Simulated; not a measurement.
# Hf2Mo3: what a guessed cell relaxes into, part 4 of 4

Aim: relax a trial structure of Hf2Mo3 and see where it ends.

DFT PBE, scalar-relativistic, plane waves, PAW. The steps go on from the part before.

**6. Variant: occupations.method tetrahedron, width left out**

Contents of input.yaml:

```yaml
crystal:
  lattice:
    - [4.4072159216, 0.0, 0.0]
    - [-2.2036079608, 3.8167609481, 0.0]
    - [0.0, 0.0, 5.970105736]
  atoms:
    - { symbol: Hf, position: [0.3333333333, 0.6666666667, 0.1547227437] }
    - { symbol: Hf, position: [0.6666666667, 0.3333333333, 0.8452772563] }
    - { symbol: Mo, position: [0.3333333333, 0.6666666667, 0.6109137658] }
    - { symbol: Mo, position: [0.6666666667, 0.3333333333, 0.3890862342] }
    - { symbol: Mo, position: [0.0, 0.0, 0.0] }
basis:
  ecutwfc: 420
kpoints:
  mp_grid: { grid: [12, 12, 6] }
hamiltonian:
  xc: pbe
scf:
  occupations: { method: tetrahedron }
output:
  forces: true
  eigenvalues: true
  stress: true
```

The run is started by

```console
> dft run input.yaml --threads 1 --pin off --max-ram 2560MiB --backend cpu --events-out ev --progress --plain --runs-dir out
```

Log, shortened:

```text
Warning: output.forces, output.stress, relax.cell or npt_langevin: where a Kohn–Sham band that disperses or a degenerate level is filled in part under the method tetrahedron, the forces or the stress that this run publishes need not agree with its energy (scf.occupations.method in the [...]
Warning: RAYON_NUM_THREADS=1 ignored (pool sized by the plan → 1); use --threads N
[...]
Pseudopotentials: kind: paw
Pseudopotential: Hf, paw, valence charge 26, recommended cutoff 420 eV (normal), Hf.paw
Pseudopotential: Mo, paw, valence charge 14, recommended cutoff 420 eV (normal), Mo.paw
[...]
Entropy (-TS):   -0.000102 eV (-0.020 meV/atom)
Fermi energy:    17.801103 eV
[...]
--- Forces (eV/Å), atoms counted from 1 ---
  atom   1  Hf     0.00000000     0.00000000    -0.00084837
  atom   2  Hf     0.00000000     0.00000000     0.00084837
  atom   3  Mo     0.00000000     0.00000000    -0.02128737
  atom   4  Mo     0.00000000    -0.00000000     0.02128737
  atom   5  Mo    -0.00000000     0.00000000     0.00000000
[...]
--- Stress (GPa, compression-positive) ---
       -0.073244      -0.000000       0.000000
        0.000000      -0.073244       0.000000
        0.000000       0.000000       0.146288
  P = ⅓ Tr σ = -0.0001 GPa (-0.001 kbar)
--- Band table (eV; the first three rows and the last of 100) ---
[...]
```

Run time: 50 s. Hardware: 1 thread of Intel Xeon at 2.50GHz (Skylake/Cascade Lake), shared host; peak memory 0.67 GiB.

| run | ending | energy change | pressure (GPa) | gap (eV) | force (eV/Å) | cycles | time |
| --- | --- | --- | --- | --- | --- | --- | --- |
| step 5 | converged | 0 | 0.0 | 0.00 | 0.00 | - | 7 min |
| variant | converged | -0.3 meV/atom (σ→0) | 0.0 | 0.00 | 0.02 | 9 | 50 s |

Changing the smearing moves the energy by -0.3 meV/atom (σ→0 values), and the largest force goes from 0.00 to 0.02 eV/Å.

**7. Summary of results**

This closing draws on all 4 parts. Changes of volume or cell count from the first structure of part 1.

| quantity | value |
| --- | --- |
| symmetry at the end (tolerance 0.05 Å) | space group P-3m1 (No. 164) |
| conventional cell | a = 4.407 Å, b = 4.407 Å, c = 5.970 Å, α = 90.00°, β = 90.00°, γ = 120.00° |
| volume | 20.08 Å³/atom |
| energy over the elements | +0.80 eV/atom |
| gap on the mesh | none (metal) |

What this shows: The space group P-3m1 (No. 164) is kept, and the volume per atom grows by 10.8 % from the first guess. The formation energy is positive, so the separate elements lie lower. No finished test with a distortion of lower symmetry is shown, so the end may be a saddle point. The runs treat Hf without spin-orbit coupling. Other magnetic orders were not searched.
